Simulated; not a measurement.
# NOF: one candidate structure

Aim: relax NOF from this start, structure listed in a database for this formula (P2_12_12_1, No. 19), and see where it ends.

Computed with an electronic-structure code (DFT PBE, scalar-relativistic, plane waves, PAW, unless a step's input says otherwise).

## 1. The starting structure

It takes space group P2_12_12_1 (No. 19, orthorhombic). Conventional cell: a = 4.013 Å, b = 4.282 Å, c = 10.008 Å, α = 90.00°, β = 90.00°, γ = 90.00°. N (site symmetry 1) has 1 O at 1.13 Å in its first shell of neighbours. Around O (site symmetry 1) lie 1 N at 1.13 Å. Around F (site symmetry 1) lie 1 N at 1.64 Å.

Coordinates:

```
CELL_PARAMETERS angstrom
4.01263 0.00000 0.00000
0.00000 4.28190 0.00000
0.00000 0.00000 10.00779
ATOMIC_POSITIONS crystal
N 0.33292 0.50124 0.90396
N 0.83292 0.99876 0.09604
N 0.16708 0.49876 0.40396
N 0.66708 0.00124 0.59604
O 0.90653 0.96309 0.65272
O 0.09347 0.46309 0.84728
O 0.40653 0.53691 0.34728
O 0.59347 0.03691 0.15272
F 0.52712 0.35496 0.62601
F 0.02712 0.14504 0.37399
F 0.47288 0.85496 0.87399
F 0.97288 0.64504 0.12601
```

## 2. Quick check of gap, pressure and forces

Contents of input.yaml:

```yaml
crystal:
  lattice:
    - [4.01262683, 0.0, 0.0]
    - [0.0, 4.28189695, 0.0]
    - [0.0, 0.0, 10.00778878]
  atoms:
    - { symbol: "N", position: [0.33291922, 0.5012379, 0.90395718] }
    - { symbol: "N", position: [0.83291922, 0.9987621, 0.09604282] }
    - { symbol: "N", position: [0.16708078, 0.4987621, 0.40395718] }
    - { symbol: "N", position: [0.66708078, 0.0012379, 0.59604282] }
    - { symbol: O, position: [0.90653104, 0.96309079, 0.65271909] }
    - { symbol: O, position: [0.09346896, 0.46309079, 0.84728091] }
    - { symbol: O, position: [0.40653104, 0.53690921, 0.34728091] }
    - { symbol: O, position: [0.59346896, 0.03690921, 0.15271909] }
    - { symbol: F, position: [0.5271158, 0.35495983, 0.62601244] }
    - { symbol: F, position: [0.0271158, 0.14504017, 0.37398756] }
    - { symbol: F, position: [0.4728842, 0.85495983, 0.87398756] }
    - { symbol: F, position: [0.9728842, 0.64504017, 0.12601244] }
basis:
  ecutwfc: 420
kpoints:
  mp_grid: { grid: [4, 4, 2] }
hamiltonian:
  xc: pbe
scf:
  occupations: { method: gaussian, width: 0.1 }
  lower_state_search: "off"
output:
  forces: true
  stress: true
  eigenvalues: true
```

On the command line:

```sh
dft run input.yaml --threads 1 --pin off --max-ram 2560MiB --backend cpu --events-out ev --progress --plain --runs-dir out
```

Output, cut to the lines that bear on the results:

```text
[...]
SCF converged after 8 iterations
Free energy (F): -7023.894323 eV
[...]
E sigma→0 (E₀):  -7023.894323 eV
Fermi energy:    0.137049 eV
[...]
--- Forces (eV/Å), atoms counted from 1 ---
  atom   1  N     -0.74217348    -0.16584290    -0.38381207
  atom   2  N     -0.74217348     0.16584290     0.38381207
  atom   3  N      0.74217348     0.16584290    -0.38381207
  atom   4  N      0.74217348    -0.16584290     0.38381207
  atom   5  O     -0.65514189     0.06138246    -0.39103539
  atom   6  O      0.65514189     0.06138246     0.39103539
  atom   7  O     -0.65514189    -0.06138246     0.39103539
  atom   8  O      0.65514189    -0.06138246    -0.39103539
[...]
--- Stress (GPa, compression-positive) ---
       -0.364319       0.000000      -0.000000
        0.000000       2.387809       0.000000
       -0.000000       0.000000       1.396978
  P = ⅓ Tr σ = 1.1402 GPa (11.402 kbar)
--- Band table (eV; the first three rows and the last of 18) ---
[...]
```

It took 11 s on 1 thread of Intel Xeon at 2.70GHz, shared host; peak memory 0.41 GiB.

The probe gives pressure 1.1 GPa, largest force 0.85 eV/Å, gap on this mesh 3.11 eV. Stress or forces are large, so a loose relaxation on a coarse mesh comes first.

## 3. Coarse relaxation

Edit input.yaml of step 2 so:

```diff
@@ -31 +31,6 @@
   eigenvalues: true
+relax:
+  adjacent_minimum: "off"
+  f_tol: 0.04
+  max_steps: 70
+  cell: { stress_tol: 0.4 }
```

On the command line:

```sh
dft run input.yaml --threads 1 --pin off --max-ram 2560MiB --backend cpu --events-out ev --progress --plain --runs-dir out
```

Output:

```text
Warning: RAYON_NUM_THREADS=1 ignored (pool sized by the plan → 1); use --threads N
Engine: dft, x86_64-unknown-linux-gnu
Pseudopotentials: kind: paw
Pseudopotential: N, paw, valence charge 5, recommended cutoff 420 eV (normal), N.paw
Pseudopotential: O, paw, valence charge 6, recommended cutoff 420 eV (normal), O.paw
Pseudopotential: F, paw, valence charge 7, recommended cutoff 420 eV (normal), F.paw
Functional definition: PBE
  parameter kappa = 0.804
  parameter beta = 0.06672455060314922
  exchange = pbe_x(kappa = kappa, mu = beta*pi^2/3)
  correlation = pbe_c(beta = beta)
Crystal: 12 atoms, lattice volume = 171.950 Å³
Basis set: ecut = 420 eV, 3355 PW (Γ), exchange–correlation on 54×60×144 points (8 copies of the dense FFT grid, shifted against one another)
Bands: 48, of which v1, the nominal top of the filled ones, is band 36 counted from 1 (35 counted from 0)
Symmetry: 4 space group operations
Space group: P212121 (ITA 19), of the structure as read, at distance tolerance 5.6e-5 Å
k-points: 18 of 32
Non-local potential: N, projectors of the file, l = 0: 2, l = 1: 2, l = 2: 1
Non-local potential: O, projectors of the file, l = 0: 2, l = 1: 2, l = 2: 1
Non-local potential: F, projectors of the file, l = 0: 2, l = 1: 2, l = 2: 1
PAW form: soft (Blöchl's): semilocal exchange-correlation on the pseudo side does not see the compensation charge
PAW one-centre angular grid: N, 110 points (default); XC on 64 Gauss nodes
PAW one-centre angular grid: O, 110 points (default); XC on 64 Gauss nodes
PAW one-centre angular grid: F, 110 points (default); XC on 64 Gauss nodes
Initial density: superposition of atomic densities (neutral atoms: chi_scale 0, normalization atom), corrected by the library's trained network
Initial wavefunctions: pseudopotential atomic-orbital guess
Functional: x = pbe(κ = 0.804, μ = 0.2195149727645171), c = pbe(β = 0.06672455060314922)
SCF iter   1: F=—  HF=-7023.937402 eV  |F-HF|=—  |Δ(HF+E_count)|=         —  Δρ=1.67e-2  dr2=2.90e-1  ethr=1.77e-3  ⟨swp⟩=6.8  Hψ=3740  notcnv=0
preconditioner: auto → Resta (q_TF=auto, 2.360 Å⁻¹)  ε∞=3.5  [insulator: Δε(μ)=3.279 eV  Ē_g=15.113 eV  σ=0.100 eV  W_gap=1.00  n_scr=38 (ndim 8)  ℏωp=24.0 eV  f_vac=0.184  D(μ)=0.00/eV (n_scr^D=0)  ε∞_Penn≈3.5]
SCF iter   2: F=—  HF=-7023.917342 eV  |F-HF|=—  |Δ(HF+E_count)|=   2.01e-2  Δρ=1.20e-2  dr2=1.43e-1  ethr=4.03e-4  ⟨swp⟩=2.4  Hψ=1571  notcnv=0  defer=72
SCF iter   3: F=—  HF=-7023.894779 eV  |F-HF|=—  |Δ(HF+E_count)|=   2.26e-2  Δρ=4.68e-3  dr2=1.33e-2  ethr=1.98e-4  ⟨swp⟩=2.0  Hψ=1249  notcnv=0  defer=72
SCF iter   4: F=—  HF=-7023.894558 eV  |F-HF|=—  |Δ(HF+E_count)|=   2.21e-4  Δρ=1.02e-3  dr2=1.23e-3  ethr=1.84e-5  ⟨swp⟩=2.9  Hψ=1532  notcnv=0  defer=72
SCF iter   5: F=—  HF=-7023.894461 eV  |F-HF|=—  |Δ(HF+E_count)|=   9.66e-5  Δρ=3.23e-4  dr2=1.21e-4  ethr=1.71e-6  ⟨swp⟩=2.0  Hψ=1320  notcnv=0  defer=72
SCF iter   6: F=—  HF=-7023.894519 eV  |F-HF|=—  |Δ(HF+E_count)|=   5.78e-5  Δρ=9.26e-5  dr2=1.63e-5  ethr=1.68e-7  ⟨swp⟩=2.3  Hψ=1289  notcnv=0  defer=72
SCF iter   7: F=—  HF=-7023.894322 eV  |F-HF|=—  |Δ(HF+E_count)|=   1.97e-4  Δρ=2.97e-5  dr2=1.53e-6  ethr=2.26e-8  ⟨swp⟩=2.8  Hψ=1357  notcnv=0  defer=72
SCF iter   8: F=-7023.894323 eV  HF=-7023.894323 eV  |F-HF|=3.72e-8  |Δ(HF+E_count)|=   1.13e-6  Δρ=5.37e-6  dr2=4.62e-8  ethr=1.39e-10  ⟨swp⟩=10.2  Hψ=4050  notcnv=0
SCF 1 converged in 8 iterations: F = -7023.894323 eV  dr2 = 4.62e-8
relax step   1: F+E_penalty+E_count = -7023.89432322 eV  Δ(F+E_penalty+E_count) = +0.000e0 eV  max|allowed force component| = 7.422e-1 eV/Å  Δτ_max = 0.0000 Å  P = +1.140 GPa  Ω = 171.950 Å³  (8 SCF iters, dr2 threshold 1.00e-7 eV, accepted)
[... from here on, the SCF cycles and remarks between the steps are left out ...]
relax step   2: F+E_penalty+E_count = -7023.85607020 eV  Δ(F+E_penalty+E_count) = +3.825e-2 eV  max|allowed force component| = 8.367e-2 eV/Å  Δτ_max = 0.0645 Å  P = -1.029 GPa  Ω = 195.952 Å³  energy of the carried Pulay correction = -1.098e-1 eV  (8 SCF iters, dr2 threshold 1.20e-6 eV, accepted)
relax step   3: F+E_penalty+E_count = -7023.93969705 eV  Δ(F+E_penalty+E_count) = -8.363e-2 eV  max|allowed force component| = 9.026e-2 eV/Å  Δτ_max = 0.0559 Å  P = +0.265 GPa  Ω = 185.062 Å³  energy of the carried Pulay correction = -6.182e-2 eV  (7 SCF iters, dr2 threshold 1.20e-6 eV, accepted)
relax step   4: F+E_penalty+E_count = -7023.93720097 eV  Δ(F+E_penalty+E_count) = +2.496e-3 eV  max|allowed force component| = 8.315e-2 eV/Å  Δτ_max = 0.0302 Å  P = +0.097 GPa  Ω = 186.357 Å³  energy of the carried Pulay correction = -6.768e-2 eV  (7 SCF iters, dr2 threshold 6.21e-7 eV, accepted)
relax step   5: F+E_penalty+E_count = -7023.93715106 eV  Δ(F+E_penalty+E_count) = +4.991e-5 eV  max|allowed force component| = 7.056e-2 eV/Å  Δτ_max = 0.0156 Å  P = +0.037 GPa  Ω = 186.811 Å³  energy of the carried Pulay correction = -6.972e-2 eV  (7 SCF iters, dr2 threshold 4.32e-7 eV, accepted)
relax step   6: F+E_penalty+E_count = -7023.94050963 eV  Δ(F+E_penalty+E_count) = -3.359e-3 eV  max|allowed force component| = 8.707e-2 eV/Å  Δτ_max = 0.0648 Å  P = -0.193 GPa  Ω = 186.936 Å³  energy of the carried Pulay correction = -7.029e-2 eV  (8 SCF iters, dr2 threshold 3.11e-7 eV, accepted)
relax step   7: F+E_penalty+E_count = -7023.94459462 eV  Δ(F+E_penalty+E_count) = -4.085e-3 eV  max|allowed force component| = 5.602e-2 eV/Å  Δτ_max = 0.0198 Å  P = -0.103 GPa  Ω = 186.343 Å³  energy of the carried Pulay correction = -6.761e-2 eV  (7 SCF iters, dr2 threshold 4.74e-7 eV, accepted)
relax step   8: F+E_penalty+E_count = -7023.94714478 eV  Δ(F+E_penalty+E_count) = -2.550e-3 eV  max|allowed force component| = 1.066e-2 eV/Å  Δτ_max = 0.0107 Å  P = +0.014 GPa  Ω = 185.881 Å³  energy of the carried Pulay correction = -6.553e-2 eV  (7 SCF iters, dr2 threshold 1.96e-7 eV, accepted)
relax step   9: F+E_penalty+E_count = -7024.05165759 eV  Δ(F+E_penalty+E_count) = -1.045e-1 eV  max|allowed force component| = 8.534e-3 eV/Å  Δτ_max = 0.0000 Å  P = +0.977 GPa  Ω = 185.881 Å³  stress off target by 1.18e0 GPa  SCF on the basis re-selected at this cell (its energy is not comparable with the rows above)  (7 SCF iters)
relax step  10: F+E_penalty+E_count = -7024.04051691 eV  Δ(F+E_penalty+E_count) = +1.114e-2 eV  max|allowed force component| = 7.842e-2 eV/Å  Δτ_max = 0.0429 Å  P = +0.504 GPa  Ω = 194.634 Å³  energy of the carried Pulay correction = -4.804e-2 eV  (7 SCF iters, dr2 threshold 1.20e-6 eV, accepted)
relax step  11: F+E_penalty+E_count = -7023.96706257 eV  Δ(F+E_penalty+E_count) = +7.345e-2 eV  max|allowed force component| = 5.934e-2 eV/Å  Δτ_max = 0.0941 Å  P = +0.047 GPa  Ω = 205.187 Å³  energy of the carried Pulay correction = -1.279e-1 eV  (8 SCF iters, dr2 threshold 1.19e-6 eV, accepted)
relax step  12: F+E_penalty+E_count = -7023.98004378 eV  Δ(F+E_penalty+E_count) = -1.298e-2 eV  max|allowed force component| = 6.128e-1 eV/Å  Δτ_max = 0.0727 Å  P = -1.054 GPa  Ω = 202.973 Å³  energy of the carried Pulay correction = -1.092e-1 eV  (9 SCF iters, dr2 threshold 2.20e-7 eV, rejected (line search))
relax step  13: F+E_penalty+E_count = -7023.97249043 eV  Δ(F+E_penalty+E_count) = -5.428e-3 eV  max|allowed force component| = 4.610e-2 eV/Å  Δτ_max = 0.0363 Å  P = +0.050 GPa  Ω = 205.285 Å³  energy of the carried Pulay correction = -1.289e-1 eV  (10 SCF iters, accepted)
relax step  14: F+E_penalty+E_count = -7023.99334746 eV  Δ(F+E_penalty+E_count) = -2.086e-2 eV  max|allowed force component| = 5.658e-2 eV/Å  Δτ_max = 0.0550 Å  P = -0.046 GPa  Ω = 203.299 Å³  energy of the carried Pulay correction = -1.118e-1 eV  (8 SCF iters, dr2 threshold 1.33e-7 eV, accepted)
relax step  15: F+E_penalty+E_count = -7023.99176806 eV  Δ(F+E_penalty+E_count) = +1.579e-3 eV  max|allowed force component| = 8.864e-3 eV/Å  Δτ_max = 0.0084 Å  P = +0.026 GPa  Ω = 203.543 Å³  energy of the carried Pulay correction = -1.137e-1 eV  (7 SCF iters, dr2 threshold 2.00e-7 eV, accepted)
relax step  16: F+E_penalty+E_count = -7024.12705946 eV  Δ(F+E_penalty+E_count) = -1.353e-1 eV  max|allowed force component| = 1.498e-2 eV/Å  Δτ_max = 0.0000 Å  P = +0.422 GPa  Ω = 203.543 Å³  stress off target by 5.37e-1 GPa  SCF on the basis re-selected at this cell (its energy is not comparable with the rows above)  (7 SCF iters)
relax step  17: F+E_penalty+E_count = -7024.10590431 eV  Δ(F+E_penalty+E_count) = +2.116e-2 eV  max|allowed force component| = 1.143e-2 eV/Å  Δτ_max = 0.0247 Å  P = +0.135 GPa  Ω = 210.704 Å³  energy of the carried Pulay correction = -3.441e-2 eV  (7 SCF iters, dr2 threshold 7.20e-7 eV, accepted)
relax step  18: F+E_penalty+E_count = -7024.07392207 eV  Δ(F+E_penalty+E_count) = +3.198e-2 eV  max|allowed force component| = 2.547e-2 eV/Å  Δτ_max = 0.0445 Å  P = -0.035 GPa  Ω = 216.437 Å³  energy of the carried Pulay correction = -6.960e-2 eV  (9 SCF iters, accepted)
relax step  19: F+E_penalty+E_count = -7024.14900065 eV  Δ(F+E_penalty+E_count) = -7.508e-2 eV  max|allowed force component| = 2.062e-2 eV/Å  Δτ_max = 0.0000 Å  P = +0.100 GPa  Ω = 216.437 Å³  stress off target by 1.82e-1 GPa  SCF on the basis re-selected at this cell (its energy is not comparable with the rows above)  (7 SCF iters)
basis re-selected at this cell: Δ(F+E_penalty+E_count) = -7.508e-2 eV, ΔP = +0.134 GPa vs the last step (what re-selecting the basis moved, of the pressure what is left beyond the Pulay correction that the steps carried, after the strain that the cell walked since its last selection, with what the two solves' SCF thresholds leave and, on support functions, any second-order correction that the steps lacked; it is no measure of the basis error at this ecutwfc). The dense FFT grid was sized anew with the basis: this SCF ran on 30×30×75 points, the steps before it on 30×30×72, so part of this shift can come from that change (see relax.cell in the input reference). This SCF's stress stands 1.82e-1 GPa from its target on what of the cell is left free (relax.cell.stress_tol is 4.00e-1 GPa) and its largest allowed force component is 2.06e-2 eV/Å (relax.f_tol is 4.00e-2 eV/Å): within both
SCF converged after 7 iterations
Free energy (F): -7024.149001 eV
Harris-Foulkes:  -7024.149001 eV  (|F-HF|=1.81e-10)
Internal energy: -7024.149001 eV  (E = F + TS)
E sigma→0 (E₀):  -7024.149001 eV
Fermi energy:    -1.254520 eV
--- Per-component energies (eV) ---
  E_band       = -799.873736
  E_kinetic    = 1994.940430
  E_local      = -6743.640492  (includes V_loc(G=0)·N_el)
  E_nonlocal   = 677.656216
  E_hartree    = 2403.174866
  E_xc         = -832.263092
  E_vxc        = -1060.322347  (∫ρ·V_xc dr)
  E_paw        = -1935.535728  (= ΣΔE_a)
  E_vpaw       = -474.875541  (= ΣTr[D̂ρ^β])
  E_aug_tail   = 0.017952  (compensation charges beyond the density's cutoff)
  E_ewald      = -2588.499153
  E_smearing   = -0.000000  (= −TS)
  E_closure    = -0.000000  (closes the sum)
  Σ components = -7024.149001   (vs F -7024.149001, Δ=0.00e0)
--- Forces (eV/Å), atoms counted from 1 ---
  atom   1  N     -0.01927476     0.00063838    -0.00885116
  atom   2  N     -0.01927476    -0.00063838     0.00885116
  atom   3  N      0.01927476    -0.00063838    -0.00885116
  atom   4  N      0.01927476     0.00063838     0.00885116
  atom   5  O     -0.02061792    -0.00126932    -0.01073467
  atom   6  O      0.02061792    -0.00126932     0.01073467
  atom   7  O     -0.02061792     0.00126932     0.01073467
  atom   8  O      0.02061792     0.00126932    -0.01073467
  atom   9  F     -0.00035818     0.00219296    -0.00053436
  atom  10  F     -0.00035818    -0.00219296     0.00053436
  atom  11  F      0.00035818     0.00219296     0.00053436
  atom  12  F      0.00035818    -0.00219296    -0.00053436
  max |Σ_I F_I| component: 3.47e-18 eV/Å
--- Stress (GPa, compression-positive) ---
        0.132239       0.000000      -0.000000
        0.000000      -0.014717      -0.000000
       -0.000000      -0.000000       0.181582
  P = ⅓ Tr σ = 0.0997 GPa (0.997 kbar)
--- Band table (eV; the first three rows and the last of 18) ---
  k-point 0: bands = ["-28.1385", "-28.1210", "-28.1194", "-28.1023", "-22.8750", "-22.8728", "-22.8529", "-22.8528", "-12.5491", "-12.4917", "-12.3477", "-12.2895", "-9.2893", "-9.2009", "-9.1919", "-9.1339", "-9.0305", "-8.9366", "-8.8947", "-8.8560", "-8.1223", "-8.1101", "-7.9262", "-7.9192", "-3.9671", "-3.8824", "-3.8293", "-3.7362", "-3.6017", "-3.5366", "-3.5247", "-3.4600", "-3.2924", "-3.1166", "-3.0734", "-3.0168", "0.3824", "0.3996", "0.5644", "0.5766", "2.5534", "2.6662", "2.7745", "2.8905", "5.7787", "6.4427", "6.8758", "8.8913"]
[... 3 lines left out ...]
--- Relaxed structure (16 steps of the walk, 15 accepted, 3 SCFs on fresh bases) ---
  F+E_penalty+E_count = -7024.14900065 eV   max|allowed force component| = 2.062e-2 eV/Å   (the final SCF, on the basis selected at the relaxed cell)
  cell:  # Å, volume = 216.4367 Å³
    - [4.39755410063459, -1.9942830030966105e-32, -1.0562056323020376e-32]
    - [-2.12811075392132e-32, 4.466857690498584, 3.4269695996168774e-17]
    - [-2.634255146104662e-32, 8.009624778206509e-17, 11.018378249857092]
  atoms:
    - { symbol: N, position: [0.3455328847849471, 0.5040903097666335, 0.9069295065682991] }
    - { symbol: N, position: [0.8455328847849471, 0.9959096902333661, 0.09307049343170086] }
    - { symbol: N, position: [0.15446711521505305, 0.49590969023336623, 0.40692950656829924] }
    - { symbol: N, position: [0.654467115215053, 0.004090309766633634, 0.5930704934317008] }
    - { symbol: O, position: [0.8571647058856308, 0.9812070393030881, 0.6542740595499916] }
    - { symbol: O, position: [0.14283529411436946, 0.48120703930308867, 0.8457259404500079] }
    - { symbol: O, position: [0.3571647058856306, 0.518792960696911, 0.34572594045000793] }
    - { symbol: O, position: [0.6428352941143695, 0.018792960696911432, 0.15427405954999196] }
    - { symbol: F, position: [0.4807440628471348, 0.32452510906835574, 0.6193589834299968] }
    - { symbol: F, position: [-0.01925593715286528, 0.17547489093164403, 0.3806410165700031] }
    - { symbol: F, position: [0.5192559371528651, 0.8245251090683557, 0.8806410165700036] }
    - { symbol: F, position: [1.0192559371528656, 0.6754748909316439, 0.11935898342999685] }
```

Run time: 4.5 min. Hardware: 1 thread of Intel Xeon at 2.70GHz, shared host; peak memory 0.49 GiB.

Relaxation path:

| step | E - E(step 1) (eV/cell) | largest force component (eV/Å) | pressure (GPa) | volume (Å³) |
| --- | --- | --- | --- | --- |
| 1 | 0.0000 | 0.7422 | 1.14 | 171.95 |
| 2 | 0.0383 | 0.0837 | -1.03 | 195.95 |
| 3 | -0.0454 | 0.0903 | 0.26 | 185.06 |
| 4 | -0.0429 | 0.0832 | 0.10 | 186.36 |
| 5 | -0.0428 | 0.0706 | 0.04 | 186.81 |
| 6 | -0.0462 | 0.0871 | -0.19 | 186.94 |
| 7 | -0.0503 | 0.0560 | -0.10 | 186.34 |
| 8 | -0.0528 | 0.0107 | 0.01 | 185.88 |
| 9 | -0.1573 | 0.0085 | 0.98 | 185.88 |
| 10 | -0.1462 | 0.0784 | 0.50 | 194.63 |
| 11 | -0.0727 | 0.0593 | 0.05 | 205.19 |
| 12 | -0.0857 | 0.6128 | -1.05 | 202.97 |
| 13 | -0.0782 | 0.0461 | 0.05 | 205.28 |
| 14 | -0.0990 | 0.0566 | -0.05 | 203.30 |
| 15 | -0.0974 | 0.0089 | 0.03 | 203.54 |
| 16 | -0.2327 | 0.0150 | 0.42 | 203.54 |
| 17 | -0.2116 | 0.0114 | 0.13 | 210.70 |
| 18 | -0.1796 | 0.0255 | -0.03 | 216.44 |
| 19 | -0.2547 | 0.0206 | 0.10 | 216.44 |

Step 1 is the start. Steps 9, 16, 19 each repeat the geometry before them on a plane-wave basis chosen anew, so the energy can jump there without any move. Step 12 was tried and not accepted. The walk judges its steps with a correction for the finite basis (Pulay term) that this column leaves out, so accepted steps can climb here and lower ones be refused.

|  | before | after | change |
| --- | --- | --- | --- |
| a (Å) | 4.013 | 4.398 | +9.6 % |
| b (Å) | 4.282 | 4.467 | +4.3 % |
| c (Å) | 10.008 | 11.018 | +10.1 % |
| volume (Å³/atom) | 14.33 | 18.04 | +25.9 % |
| shortest distance (Å) | 1.128 | 1.122 | -0.5 % |
| space group (0.01 Å) | P2_12_12_1 | P2_12_12_1 | same |

The end holds layers, chains or molecules that no bond joins, and this functional has no dispersion term, so the space between them comes out too large.

The run keeps the 4 symmetry operations of the start, so it could not have lowered the symmetry.

(Continued in part 2 of 2.)
